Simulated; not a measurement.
# Al3GaN4: Zn on a Ga site, part 2 of 3

Aim: put Zn on a Ga site into a supercell of Al3GaN4, relax it, and see where its spin, its levels and any extra charge sit.

DFT PBE, scalar-relativistic, plane waves, PAW.

**3. Relaxing the defect cell**


input.yaml reads:

```yaml
crystal:
  lattice:
    - [5.034338, -3.125438, 5.411172]
    - [5.04105, -3.125438, -5.411172]
    - [10.075387, 6.250876, 0.0]
  atoms:
    - { symbol: Al, position: [0.0812280174, 0.920031678, 0.2513503387] }
    - { symbol: Al, position: [0.5785405013, 0.4073231369, 0.2516764136] }
    - { symbol: Al, position: [0.833665, 0.666385, 0.500025] }
    - { symbol: Al, position: [0.333665, 0.166385, 0.500025] }
    - { symbol: Al, position: [0.583665, 0.416385, 0.750025] }
    - { symbol: Al, position: [0.083665, 0.916385, 0.750025] }
    - { symbol: Al, position: [0.3341434493, 0.1710928888, -0.0009212471] }
    - { symbol: Al, position: [0.8335353966, 0.6719090381, -0.0038373501] }
    - { symbol: Al, position: [0.2879059741, 0.461327583, 0.1263498515] }
    - { symbol: Al, position: [0.7950233111, 0.9576162308, 0.1248886249] }
    - { symbol: Al, position: [0.042673, 0.207709, 0.375191] }
    - { symbol: Al, position: [0.5425559265, 0.6992980834, 0.3794531821] }
    - { symbol: Al, position: [0.792673, 0.957709, 0.625191] }
    - { symbol: Al, position: [0.292673, 0.457709, 0.625191] }
    - { symbol: Al, position: [0.5445487957, 0.7031759943, 0.8764293457] }
    - { symbol: Al, position: [0.042673, 0.207709, 0.875191] }
    - { symbol: Al, position: [0.1636279812, 0.8312048711, 0.0014946159] }
    - { symbol: Al, position: [0.666013, 0.334431, 0.000222] }
    - { symbol: Al, position: [0.916013, 0.584431, 0.250222] }
    - { symbol: Al, position: [0.4130791484, 0.0843339032, 0.249357677] }
    - { symbol: Al, position: [0.666013, 0.334431, 0.500222] }
    - { symbol: Al, position: [0.166013, 0.834431, 0.500222] }
    - { symbol: Al, position: [0.416013, 0.084431, 0.750222] }
    - { symbol: Al, position: [0.916013, 0.584431, 0.750222] }
    - { symbol: Zn, position: [0.460309924, 0.7873483082, 0.1250375104], spin: 0.5 }
    - { symbol: Ga, position: [0.95801, 0.291847, 0.124929] }
    - { symbol: Ga, position: [0.2131286042, 0.5431174175, 0.3748915096] }
    - { symbol: Ga, position: [0.70801, 0.041847, 0.374929] }
    - { symbol: Ga, position: [0.95801, 0.291847, 0.624929] }
    - { symbol: Ga, position: [0.45801, 0.791847, 0.624929] }
    - { symbol: Ga, position: [0.7057214329, 0.0359283282, 0.8806094592] }
    - { symbol: Ga, position: [0.20801, 0.541847, 0.874929] }
    - { symbol: "N", position: [0.3534265882, 0.6938999755, 0.0290487928], spin: 0.5 }
    - { symbol: "N", position: [0.860681, 0.194386, 0.027534] }
    - { symbol: "N", position: [0.110681, 0.444386, 0.277534] }
    - { symbol: "N", position: [0.6081845904, 0.9472819453, 0.2796829449] }
    - { symbol: "N", position: [0.860681, 0.194386, 0.527534] }
    - { symbol: "N", position: [0.360681, 0.694386, 0.527534] }
    - { symbol: "N", position: [0.610681, 0.944386, 0.777534] }
    - { symbol: "N", position: [0.110681, 0.444386, 0.777534] }
    - { symbol: "N", position: [0.989233, 0.82206, 0.155647] }
    - { symbol: "N", position: [0.489233, 0.32206, 0.155647] }
    - { symbol: "N", position: [0.739233, 0.57206, 0.405647] }
    - { symbol: "N", position: [0.239233, 0.07206, 0.405647] }
    - { symbol: "N", position: [0.489233, 0.32206, 0.655647] }
    - { symbol: "N", position: [0.989233, 0.82206, 0.655647] }
    - { symbol: "N", position: [0.239233, 0.07206, 0.905647] }
    - { symbol: "N", position: [0.739233, 0.57206, 0.905647] }
    - { symbol: "N", position: [0.4449633413, 0.6110940698, 0.2841411401], spin: 0.5 }
    - { symbol: "N", position: [0.952115, 0.110837, 0.281476] }
    - { symbol: "N", position: [0.202115, 0.360837, 0.531476] }
    - { symbol: "N", position: [0.702115, 0.860837, 0.531476] }
    - { symbol: "N", position: [0.952115, 0.110837, 0.781476] }
    - { symbol: "N", position: [0.452115, 0.610837, 0.781476] }
    - { symbol: "N", position: [0.7013634623, 0.8618762116, 0.0322012333], spin: 0.5 }
    - { symbol: "N", position: [0.202115, 0.360837, 0.031476] }
    - { symbol: "N", position: [0.3157868836, 0.9960141007, 0.1617872791], spin: 0.5 }
    - { symbol: "N", position: [0.818509, 0.493246, 0.155877] }
    - { symbol: "N", position: [0.068509, 0.743246, 0.405877] }
    - { symbol: "N", position: [0.568509, 0.243246, 0.405877] }
    - { symbol: "N", position: [0.818509, 0.493246, 0.655877] }
    - { symbol: "N", position: [0.318509, 0.993246, 0.655877] }
    - { symbol: "N", position: [0.568509, 0.243246, 0.905877] }
    - { symbol: "N", position: [0.068509, 0.743246, 0.905877] }
magnetization:
  spin_polarized: true
basis:
  ecutwfc: 420
  fft_grid_basis: typed
kpoints:
  mp_grid: { grid: [2, 2, 1] }
hamiltonian:
  xc: pbe
  pseudopotentials: { kind: paw }
scf:
  occupations: { method: gaussian, width: 0.05 }
output:
  forces: true
  stress: false
  eigenvalues: false
  bader: false
  write_density: false
  volumetric_format: npy
  populations: true
relax:
  adjacent_minimum: "off"
  max_steps: 30
  f_tol: 0.05
```

On the command line:

```sh
> dft run input.yaml --threads 8 --pin off --max-ram 16384MiB --backend cpu --events-out ev --progress --plain --runs-dir out
```

The program printed:

```text
settings of this run that can trade accuracy for cost: output.eigenvalues: false. Do not mix this run's numbers with those of runs without the same settings; the input reference describes each key
Warning: RAYON_NUM_THREADS=8 ignored (pool sized by the plan → 8); use --threads N
Engine: dft, aarch64-unknown-linux-gnu
Pseudopotentials: kind: paw
Pseudopotential: Al, paw, valence charge 3, recommended cutoff 420 eV (normal), Al.paw
Pseudopotential: Zn, paw, valence charge 12, recommended cutoff 420 eV (normal), Zn.paw
Pseudopotential: Ga, paw, valence charge 13, recommended cutoff 420 eV (normal), Ga.paw
Pseudopotential: N, paw, valence charge 5, recommended cutoff 420 eV (normal), N.paw
Functional definition: PBE
  parameter kappa = 0.804
  parameter beta = 0.06672455060314922
  exchange = pbe_x(kappa = kappa, mu = beta*pi^2/3)
  correlation = pbe_c(beta = beta)
Crystal: 64 atoms, lattice volume = 681.591 Å³
Basis set: ecut = 420 eV, 13323 PW (Γ), exchange–correlation on 108×108×160 points (8 copies of the dense FFT grid, shifted against one another)
Bands: 233, of which v1, the nominal top of the filled ones, is band 168 counted from 1 (167 counted from 0)
Symmetry: 1 space group operations
Space group: P1 (ITA 1), of the structure as read, at distance tolerance 8.8e-5 Å
Magnetic group: BNS 1.1 (UNI 1), of the structure as read, at distance tolerance 8.8e-5 Å
k-points: 4
Non-local potential: Al, projectors of the file, l = 0: 2, l = 1: 2, l = 2: 1
Non-local potential: Zn, projectors of the file, l = 0: 2, l = 1: 2, l = 2: 3, l = 3: 1
Non-local potential: Ga, projectors of the file, l = 0: 2, l = 1: 2, l = 2: 3, l = 3: 1
Non-local potential: N, projectors of the file, l = 0: 2, l = 1: 2, l = 2: 1
PAW form: soft (Blöchl's): semilocal exchange-correlation on the pseudo side does not see the compensation charge
PAW one-centre angular grid: Al, 110 points (default); XC on 64 Gauss nodes
PAW one-centre angular grid: Zn, 590 points (default); XC on 64 Gauss nodes
PAW one-centre angular grid: Ga, 590 points (default); XC on 64 Gauss nodes
PAW one-centre angular grid: N, 110 points (default); XC on 64 Gauss nodes
Initial density: superposition of atomic densities (chi_scale 0.1, normalization cell, long waves kept (reshape's long-wave potential 0.16 eV rms))
Starting moments: Σ|m| = 2.5 μB on 5 of 64 sites
Initial wavefunctions: pseudopotential atomic-orbital guess
Functional: x = pbe(κ = 0.804, μ = 0.2195149727645171), c = pbe(β = 0.06672455060314922)
SCF iter   1: F=—  HF=-55095.431282 eV  |F-HF|=—  |Δ(HF+E_count)|=         —  Δρ=6.77e-2 (↑6.40e-2 ↓6.77e-2)  dr2=1.28e2  dr2_m=5.48e-1  M=1.000 μB ∫|m|=1.182 μB  β_m=0.30  ethr=3.10e-3  ⟨swp⟩=5.8  Hψ=7517  notcnv=0  defer=135
preconditioner: auto → Kerker (q_TF=auto, 2.424 Å⁻¹)  [metal: Δε(μ)=0.024 eV  Ē_g=15.660 eV  σ=0.050 eV  W_gap=0.27  n_scr=170 (ndim 8)  ℏωp=26.0 eV  f_vac=0.000  D(μ)=12.15/eV (n_scr^D=70)]
spin=Collinear: Kerker preconditioning applied to the charge; magnetization (m = ρ↑ − ρ↓) channel mixes plain (no charge-response kernel on spin).
SCF iter   2: F=—  HF=-55070.290537 eV  |F-HF|=—  |Δ(HF+E_count)|=    2.51e1  Δρ=3.96e-2 (↑3.74e-2 ↓3.96e-2)  dr2=4.48e1  dr2_m=2.88e-1  M=1.000 μB ∫|m|=1.141 μB  β_m=0.30  ethr=3.10e-3  ⟨swp⟩=2.0  Hψ=3359  notcnv=0  defer=466
preconditioner: auto → Resta (q_TF=auto, 2.424 Å⁻¹)  ε∞=3.9  [insulator: Δε(μ)=0.048 eV  Ē_g=15.232 eV  σ=0.050 eV  W_gap=0.50  n_scr=170 (ndim 8)  ℏωp=26.0 eV  f_vac=0.000  D(μ)=11.72/eV (n_scr^D=68)  ε∞_Penn≈3.9]
spin=Collinear: Resta preconditioning applied to the charge; magnetization (m = ρ↑ − ρ↓) channel mixes plain (no charge-response kernel on spin).
SCF iter   3: F=—  HF=-55058.157524 eV  |F-HF|=—  |Δ(HF+E_count)|=    1.21e1  Δρ=1.76e-2 (↑1.76e-2 ↓1.73e-2)  dr2=4.51e0  dr2_m=1.59e-1  M=0.998 μB ∫|m|=1.117 μB  β_m=0.30  ethr=3.10e-3  ⟨swp⟩=4.5  Hψ=3410  notcnv=0  defer=462
[... 160 lines left out ...]
    - { symbol: N, position: [0.9887643989068832, 0.8217562798926414, 0.1565079842998722] }
    - { symbol: N, position: [0.48934462325818995, 0.3217362291226272, 0.15619888554255512] }
    - { symbol: N, position: [0.7398798009797519, 0.5719950342761557, 0.4063392534598388] }
    - { symbol: N, position: [0.23902630431535077, 0.07204188343211929, 0.4065076616900622] }
    - { symbol: N, position: [0.4889354274972454, 0.3218979238600578, 0.6559700598178262] }
    - { symbol: N, position: [0.9887876148738461, 0.8221106630802092, 0.655883826018351] }
    - { symbol: N, position: [0.2382242845162913, 0.07204454592577239, 0.9057723109816807] }
    - { symbol: N, position: [0.7386986138448995, 0.5715906566039447, 0.9059336976699289] }
    - { symbol: N, position: [0.4524032139780557, 0.6056982691514641, 0.2859416169786437] }
    - { symbol: N, position: [0.950556307174004, 0.11055740556286592, 0.28250885865420683] }
    - { symbol: N, position: [0.20149925887364778, 0.36091128492154984, 0.5319620583051945] }
    - { symbol: N, position: [0.701885179625086, 0.8605301498601188, 0.5320690140577318] }
    - { symbol: N, position: [0.9513772521090482, 0.11124594062637327, 0.7815765920213774] }
    - { symbol: N, position: [0.4522981056248837, 0.6106346706781167, 0.7808343136299095] }
    - { symbol: N, position: [0.7082108866632617, 0.8619015375022401, 0.02976763295473106] }
    - { symbol: N, position: [0.20133461500796349, 0.36091252166932863, 0.03117419419775076] }
    - { symbol: N, position: [0.3135415854997215, 0.9992831814681025, 0.15703611937287967] }
    - { symbol: N, position: [0.8185886977178063, 0.4927241494456969, 0.15636037139609535] }
    - { symbol: N, position: [0.06842109274537062, 0.7432826761887432, 0.4063941132691876] }
    - { symbol: N, position: [0.5685247946840508, 0.2423136165973648, 0.4067919745799001] }
    - { symbol: N, position: [0.8183541898937278, 0.49319294953813425, 0.6563873276567971] }
    - { symbol: N, position: [0.3178974382487037, 0.9932769254677369, 0.656272009874878] }
    - { symbol: N, position: [0.5679280348646488, 0.24309514473662733, 0.906150400601367] }
    - { symbol: N, position: [0.06772754168612855, 0.7430558474934597, 0.9054029605643198] }
--- Löwdin populations: 64 sites ---
  site symbol       q [e]    m [muB]
     0     Al      1.9125    -0.0006
     1     Al      1.9096    -0.0027
     2     Al      1.8890    -0.0004
     3     Al      1.8891    -0.0012
     4     Al      1.8892    -0.0005
     5     Al      1.8888    -0.0012
     6     Al      1.9130    -0.0007
     7     Al      1.9094    -0.0025
     8     Al      1.9110    -0.0010
     9     Al      1.9092    -0.0025
    10     Al      1.8867    -0.0004
    11     Al      1.9096    -0.0025
    12     Al      1.8870    -0.0003
    13     Al      1.8870    -0.0012
    14     Al      1.9119    -0.0008
    15     Al      1.8873    -0.0011
    16     Al      1.9193    -0.0012
    17     Al      1.8973    -0.0003
    18     Al      1.8968    -0.0004
    19     Al      1.9191    -0.0008
    20     Al      1.8952    -0.0004
    21     Al      1.8963    -0.0003
    22     Al      1.8962    -0.0003
    23     Al      1.8954    -0.0003
    24     Zn     10.4681     0.0218
    25     Ga     12.2530    -0.0007
    26     Ga     12.2734    -0.0030
    27     Ga     12.2533    -0.0005
    28     Ga     12.2536    -0.0011
    29     Ga     12.2533    -0.0006
    30     Ga     12.2739    -0.0029
    31     Ga     12.2487    -0.0005
    32      N      6.0965     0.0322
    33      N      5.9554     0.0056
    34      N      5.9585     0.0045
    35      N      5.9622     0.0062
    36      N      5.9580     0.0029
    37      N      5.9555     0.0091
    38      N      5.9588     0.0039
    39      N      5.9593     0.0036
    40      N      6.0299     0.0030
    41      N      6.0288     0.0025
    42      N      6.0298     0.0020
    43      N      6.0285     0.0029
    44      N      6.0282     0.0015
    45      N      6.0291     0.0013
    46      N      6.0279     0.0028
    47      N      6.0299     0.0014
    48      N      6.0035     0.1154
    49      N      5.8893     0.0045
    50      N      5.8768     0.0425
    51      N      5.8910     0.0035
    52      N      5.8772     0.0408
    53      N      5.8869     0.0094
    54      N      6.0033     0.1106
    55      N      5.8837     0.0070
    56      N      6.1087     0.0253
    57      N      5.9591     0.0047
    58      N      5.9608     0.0043
    59      N      5.9598     0.0072
    60      N      5.9597     0.0033
    61      N      5.9581     0.0052
    62      N      5.9598     0.0043
    63      N      5.9593     0.0103
  spilling = 0.005803 (of n_electrons = 335.000000)
settings of this run that can trade accuracy for cost: output.eigenvalues: false. Do not mix this run's numbers with those of runs without the same settings; the input reference describes each key
```

It took 2.7 min on 8 threads of Arm Neoverse N1, shared host; peak memory 5 GiB.

```
step  energy from step 1 (eV)  largest force component (eV/Å)
   1                    0.000                           1.899
   2                   -0.359                           1.186
   3                   -0.552                           0.104
   4                   -0.554                           0.032
```

**4. The neutral defect**

input.yaml reads:

```yaml
crystal:
  lattice:
    - [5.034338, -3.125438, 5.411172]
    - [5.04105, -3.125438, -5.411172]
    - [10.075387, 6.250876, 0.0]
  atoms:
    - { symbol: Al, position: [0.0840512274, 0.9166815873, 0.2500127599] }
    - { symbol: Al, position: [0.583794294, 0.4156170331, 0.2504861484] }
    - { symbol: Al, position: [0.833798357, 0.6662979755, 0.5005193523] }
    - { symbol: Al, position: [0.3336732224, 0.1663754045, 0.5002888879] }
    - { symbol: Al, position: [0.5835596636, 0.4159930202, 0.7503008751] }
    - { symbol: Al, position: [0.0829104042, 0.9161403136, 0.7503607669] }
    - { symbol: Al, position: [0.3328512358, 0.1652210142, 0.000896546] }
    - { symbol: Al, position: [0.8331602668, 0.6656255719, 0.0004023452] }
    - { symbol: Al, position: [0.2931144172, 0.4576276516, 0.1252714596] }
    - { symbol: Al, position: [0.7923793157, 0.9568724166, 0.1260039516] }
    - { symbol: Al, position: [0.0427782083, 0.2071474964, 0.3756022315] }
    - { symbol: Al, position: [0.5432531127, 0.7073058232, 0.3754759541] }
    - { symbol: Al, position: [0.7924415888, 0.9575776431, 0.6257298246] }
    - { symbol: Al, position: [0.2927682481, 0.4579223146, 0.6256907166] }
    - { symbol: Al, position: [0.5418048681, 0.7071808438, 0.8761557504] }
    - { symbol: Al, position: [0.042221394, 0.2077667326, 0.8758499078] }
    - { symbol: Al, position: [0.165348054, 0.8337546617, 0.0007579319] }
    - { symbol: Al, position: [0.6652760712, 0.3342503628, 0.0008013925] }
    - { symbol: Al, position: [0.9159706171, 0.5844752271, 0.2506753612] }
    - { symbol: Al, position: [0.4151522878, 0.0835590525, 0.2501654842] }
    - { symbol: Al, position: [0.665764718, 0.3346720574, 0.5005161029] }
    - { symbol: Al, position: [0.1658529121, 0.8346715412, 0.5006000933] }
    - { symbol: Al, position: [0.4152582134, 0.0844192843, 0.7508160029] }
    - { symbol: Al, position: [0.9156912919, 0.5845345374, 0.7508326688] }
    - { symbol: Zn, position: [0.4550797735, 0.7919728731, 0.1244429988], spin: 0.2 }
    - { symbol: Ga, position: [0.9578249046, 0.2913384441, 0.1254823151] }
    - { symbol: Ga, position: [0.2078522112, 0.5429971117, 0.3738934286] }
    - { symbol: Ga, position: [0.7070813207, 0.0414083337, 0.3754789044] }
    - { symbol: Ga, position: [0.9566312896, 0.292354695, 0.6248946649] }
    - { symbol: Ga, position: [0.4576686078, 0.7921496651, 0.6250840378] }
    - { symbol: Ga, position: [0.7055753312, 0.0407861514, 0.8761102008] }
    - { symbol: Ga, position: [0.2079549623, 0.5424849962, 0.8751453331] }
    - { symbol: "N", position: [0.3563550877, 0.691194581, 0.0246104578], spin: 0.2 }
    - { symbol: "N", position: [0.860077715, 0.194425536, 0.0280996475] }
    - { symbol: "N", position: [0.1103155711, 0.4438750739, 0.2778512158] }
    - { symbol: "N", position: [0.6103351134, 0.9443533469, 0.2783540441] }
    - { symbol: "N", position: [0.8602942895, 0.1943618483, 0.527926687] }
    - { symbol: "N", position: [0.3603814984, 0.694667347, 0.5279917525] }
    - { symbol: "N", position: [0.609925803, 0.9443169168, 0.7777688701] }
    - { symbol: "N", position: [0.1103195974, 0.4444447906, 0.77776701] }
    - { symbol: "N", position: [0.9887643989, 0.8217562799, 0.1565079843] }
    - { symbol: "N", position: [0.4893446233, 0.3217362291, 0.1561988855] }
    - { symbol: "N", position: [0.739879801, 0.5719950343, 0.4063392535] }
    - { symbol: "N", position: [0.2390263043, 0.0720418834, 0.4065076617] }
    - { symbol: "N", position: [0.4889354275, 0.3218979239, 0.6559700598] }
    - { symbol: "N", position: [0.9887876149, 0.8221106631, 0.655883826] }
    - { symbol: "N", position: [0.2382242845, 0.0720445459, 0.905772311] }
    - { symbol: "N", position: [0.7386986138, 0.5715906566, 0.9059336977] }
    - { symbol: "N", position: [0.452403214, 0.6056982692, 0.285941617], spin: 0.08 }
    - { symbol: "N", position: [0.9505563072, 0.1105574056, 0.2825088587] }
    - { symbol: "N", position: [0.2014992589, 0.3609112849, 0.5319620583] }
    - { symbol: "N", position: [0.7018851796, 0.8605301499, 0.5320690141] }
    - { symbol: "N", position: [0.9513772521, 0.1112459406, 0.781576592] }
    - { symbol: "N", position: [0.4522981056, 0.6106346707, 0.7808343136] }
    - { symbol: "N", position: [0.7082108867, 0.8619015375, 0.029767633], spin: 0.07 }
    - { symbol: "N", position: [0.201334615, 0.3609125217, 0.0311741942] }
    - { symbol: "N", position: [0.3135415855, 0.9992831815, 0.1570361194], spin: 0.2 }
    - { symbol: "N", position: [0.8185886977, 0.4927241494, 0.1563603714] }
    - { symbol: "N", position: [0.0684210927, 0.7432826762, 0.4063941133] }
    - { symbol: "N", position: [0.5685247947, 0.2423136166, 0.4067919746] }
    - { symbol: "N", position: [0.8183541899, 0.4931929495, 0.6563873277] }
    - { symbol: "N", position: [0.3178974382, 0.9932769255, 0.6562720099] }
    - { symbol: "N", position: [0.5679280349, 0.2430951447, 0.9061504006] }
    - { symbol: "N", position: [0.0677275417, 0.7430558475, 0.9054029606] }
magnetization:
  spin_polarized: true
basis:
  ecutwfc: 420
  fft_grid_basis: typed
kpoints:
  mp_grid: { grid: [2, 2, 1] }
hamiltonian:
  xc: pbe
  pseudopotentials: { kind: paw }
scf:
  occupations: { method: gaussian, width: 0.05 }
output:
  forces: true
  stress: false
  eigenvalues: true
  bader: true
  write_density: true
  volumetric_format: npy
  populations: true
```

On the command line:

```sh
> dft run input.yaml --threads 8 --pin off --max-ram 16384MiB --backend cpu --events-out ev --progress --plain --runs-dir out
```

The program printed (excerpt; [...] marks lines left out):

```text
Warning: RAYON_NUM_THREADS=8 ignored (pool sized by the plan → 8); use --threads N
[...]
Pseudopotentials: kind: paw
Pseudopotential: Al, paw, valence charge 3, recommended cutoff 420 eV (normal), Al.paw
Pseudopotential: Zn, paw, valence charge 12, recommended cutoff 420 eV (normal), Zn.paw
Pseudopotential: Ga, paw, valence charge 13, recommended cutoff 420 eV (normal), Ga.paw
Pseudopotential: N, paw, valence charge 5, recommended cutoff 420 eV (normal), N.paw
[...]
    53      N     -1.9836     0.0059     0.0086
    54      N     -1.9218     0.0055     0.0997
    55      N     -1.9733     0.0060     0.0064
    56      N     -2.1959     0.0018     0.0247
    57      N     -2.2028     0.0021     0.0041
    58      N     -2.2053     0.0021     0.0038
    59      N     -2.2045     0.0021     0.0065
    60      N     -2.2073     0.0021     0.0029
    61      N     -2.2060     0.0021     0.0046
    62      N     -2.2046     0.0021     0.0038
    63      N     -2.1992     0.0021     0.0095
  estimated error of the sums over rays = 4.9e-4 e
```

Run time: 3.6 min. Hardware: 8 threads of Arm Neoverse N1, shared host; peak memory 5 GiB.

Density of the defect cell less that of the perfect one in a lattice plane of the grid's cell (edges 8.03 and 11.86 Å, at 0.452 of the third edge), which holds Zn and Ga and N.

Ten even steps from '0' (-1.77 e/Å³) to '9' (0.25 e/Å³):
```
8888888888888888
8888888888888888
8888888888888888
8888888888888888
8888888888888888
8888888888888888
8888888888888988
8888888888888888
8888888888888888
8888888888888888
8888888888888888
8888888888888888
8888888899988888
8888888899888888
8888888888778888
8888888888888888
8888888888880088
8888888888888498
8888888888888898
8888888888888888
```
Columns run along the first of these edges and rows up along the second, over one cell in 16 and 20 even steps from the bottom left corner. Atoms in the plane (fractional): Zn at (0.79, 0.12), Ga at (0.79, 0.63), N at (0.61, 0.29), N at (0.61, 0.78).

[end of part 2 of 3]
